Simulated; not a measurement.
**Gd3Sn7: a single-point run**

Wanted: a converged single-point run for Gd3Sn7, and a check of what comes out. The structure is shown as the input types it.

Program: an electronic-structure code. Level of theory: Kohn-Sham DFT, with the functional, basis and potentials that each input names. These are calculated values, not measurements.

3 further runs of the same task are left out: 3 set aside as unsound or not needed.

## (1) The starting structure

It takes space group Cmmm (No. 65, orthorhombic). The conventional cell has a = 4.435 Å, b = 26.729 Å, c = 4.512 Å, α = 90.00°, β = 90.00°, γ = 90.00°. Gd (site symmetry mmm) has 12 Sn at 3.16 to 3.41 Å in its first shell of neighbours. Around Gd (site symmetry m2m) lie 10 Sn at 3.22 to 3.49 Å. Sn (site symmetry m2m) is surrounded by 2 Sn at 3.01 Å and 4 Gd at 3.22 Å. Sn (site symmetry m2m) is surrounded by 6 Sn at 3.16 to 3.38 Å and 4 Gd at 3.33 to 3.41 Å. Sn (site symmetry m2m) has 6 Sn at 3.16 to 3.43 Å and 4 Gd at 3.34 to 3.40 Å in its first shell of neighbours. Around Sn (site symmetry mmm) lie 4 Gd at 3.16 Å and 8 Sn at 3.38 to 3.43 Å.

Coordinates:

```xyz
10
Lattice="2.2173 -13.3647 0.0000 2.2173 13.3647 0.0000 0.0000 0.0000 4.5123" Properties=species:S:1:pos:R:3 pbc="T T T"
Gd    0.0000    0.0000    2.2562
Gd    2.2173   -5.0406    0.0000
Gd    2.2173    5.0406    0.0000
Sn    2.2173   -7.6988    2.2562
Sn    2.2173    7.6988    2.2562
Sn    2.2173  -10.8087    0.0000
Sn    2.2173   10.8087    0.0000
Sn    2.2173   -2.5834    2.2562
Sn    2.2173    2.5834    2.2562
Sn    2.2173    0.0000    0.0000
```

## (2) Input and run

input.yaml

```yaml
crystal:
  lattice:
    - [2.2172810372, -13.3647387165, 0.0]
    - [2.2172810372, 13.3647387165, 0.0]
    - [0.0, 0.0, 4.5123172901]
  atoms:
    - { symbol: Gd, position: [0.0, 0.0, 0.5], spin: 7.67 }
    - { symbol: Gd, position: [0.6885797118, 0.3114202882, 0.0], spin: 7.69 }
    - { symbol: Gd, position: [0.3114202882, 0.6885797118, 0.0], spin: 7.69 }
    - { symbol: Sn, position: [0.7880254271, 0.2119745729, 0.5] }
    - { symbol: Sn, position: [0.2119745729, 0.7880254271, 0.5] }
    - { symbol: Sn, position: [0.9043741434, 0.0956258566, 0.0] }
    - { symbol: Sn, position: [0.0956258566, 0.9043741434, 0.0] }
    - { symbol: Sn, position: [0.5966507463, 0.4033492537, 0.5] }
    - { symbol: Sn, position: [0.4033492537, 0.5966507463, 0.5] }
    - { symbol: Sn, position: [0.5, 0.5, 0.0] }
basis:
  ecutwfc: 420
kpoints:
  mp_grid: { grid: [8, 8, 8] }
hamiltonian:
  xc: pbe
  pseudopotentials: { kind: nc }
scf:
  occupations: { method: gaussian, width: 0.05 }
  lower_state_search: "off"
  max_iter: 60
output:
  forces: true
  eigenvalues: true
  stress: true
magnetization:
  spin_polarized: true
  spin_orbit: true
```

The run is started by

```sh
$ dft run input.yaml --threads 8 --pin off --max-ram 14336MiB --backend cpu --events-out ev --progress --plain --runs-dir out
```

Standard output:

```text
Error: 2 input errors — fix all and re-run
  1. inconsistent input (magnetization.spin_orbit, magnetization.noncollinear): true requires noncollinear: true — spin–orbit coupling acts on 2-spinor wavefunctions; set both flags
  2. inconsistent input (magnetization.spin_orbit, hamiltonian.pseudopotentials.kind): true requires a fully-relativistic hamiltonian.pseudopotentials.kind (nc_fr or paw_fr), or kind: all_electron without datasets and paw, which then solves Dirac's equation on LAPW. paw_fr resolves this project's PAW files (source: dft) by j as it reads them
```

It took 0.02 s on 8 threads of Arm Neoverse V2, shared host; peak memory 0.03 GiB.

## (3) Reading the log

Nothing was computed: the input was turned down at the start. It says: «2 input errors — fix all and re-run 1. inconsistent input (magnetization.spin_orbit, magnetization.noncollinear): true requires noncollinear: true — spin–orbit coupling acts on 2-spinor wavefunctions; set both flags»

The suspect setting: magnetization.spin_orbit is true. Spin-orbit coupling was asked of a set-up that can't carry it.

What to do: use fully relativistic files with non-collinear spin, or leave spin-orbit coupling out.

## (4) Outcome

```
quantity                                  value
  ending                                refused
   cause  spin-orbit request without its set-up
```

**Reading.** The run has to be repeated with the fault mended.
